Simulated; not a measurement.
Set up this calculation, as the native input.

```yaml
Task: band structure
Functional: PBEsol
Potentials_or_basis: built-in PAW
Cutoff: "420 eV (not typed: the program's choice for these potentials)"
k_mesh: 10 × 10 × 10
Occupations: fermi-dirac, width 0.05 eV
Spin: no spin polarisation
Hubbard_terms: Zr d U = 8 eV
Path: "[[\"G\", \"X\", \"W\", \"K\", \"G\", \"L\", \"U\", \"W\", \"L\", \"K\"], [\"U\", \"X\"]]"
Points_for_each_segment_of_the_path: 14
Hubbard_projectors: ortho-atomic (the default)
Double_counting: fll (the default)
```

The system is ZrB.

```
Zr B
1.0
     0.00000    2.32500    2.32500
     2.32500    0.00000    2.32500
     2.32500    2.32500    0.00000
Zr B
1 1
Direct
  0.00000 0.00000 0.00000
  0.50000 0.50000 0.50000
```

The input as run:

input.yaml

```yaml
crystal:
  lattice:
    - [0.0, 2.325, 2.325]
    - [2.325, 0.0, 2.325]
    - [2.325, 2.325, 0.0]
  atoms:
    - { symbol: Zr, position: [0.0, 0.0, 0.0] }
    - { symbol: B, position: [0.5, 0.5, 0.5] }
hamiltonian:
  xc: pbesol
  pseudopotentials: { kind: paw }
  hubbard: { sites: [{ species: Zr, l: d, u_eff: 8.0 }] }
kpoints:
  mp_grid: { grid: [10, 10, 10] }
  band_path:
    path:
      - [[0.0, 0.0, 0.0], [0.5, 0.0, 0.5], [0.5, 0.25, 0.75], [0.375, 0.375, 0.75], [0.0, 0.0, 0.0], [0.5, 0.5, 0.5], [0.625, 0.25, 0.625], [0.5, 0.25, 0.75], [0.5, 0.5, 0.5], [0.375, 0.375, 0.75]]
      - [[0.625, 0.25, 0.625], [0.5, 0.0, 0.5]]
    npoints: 14
scf:
  occupations: { method: fermi_dirac, width: 0.05 }
  n_extra_bands: 6
output:
  forces: true
  stress: true
  eigenvalues: true
  fatbands: false
```

Potentials or basis: built-in PAW.

Command:

```sh
$ dft run input.yaml --threads 2 --pin off --max-ram 5632MiB --backend cpu --events-out ev --progress --plain --runs-dir out
```

Results of the run:

- Pressure: 46.4 GPa
- Band gap on the k mesh: none (metal or under the smearing width)

Caveat: the pressure on the cell as given is tens of GPa; U without spin polarisation on a metal has little footing; the PAW data sets come from PBE, with cores solved anew for the run's functional, which leaves a small shift of forces and pressure; the U is typed as a test and isn't derived for this compound.

Run time: 1.9 s on 2 threads of AMD EPYC 7R43 64-Core Processor (Zen 3), with other jobs on the host, peak memory 0.35 GiB.
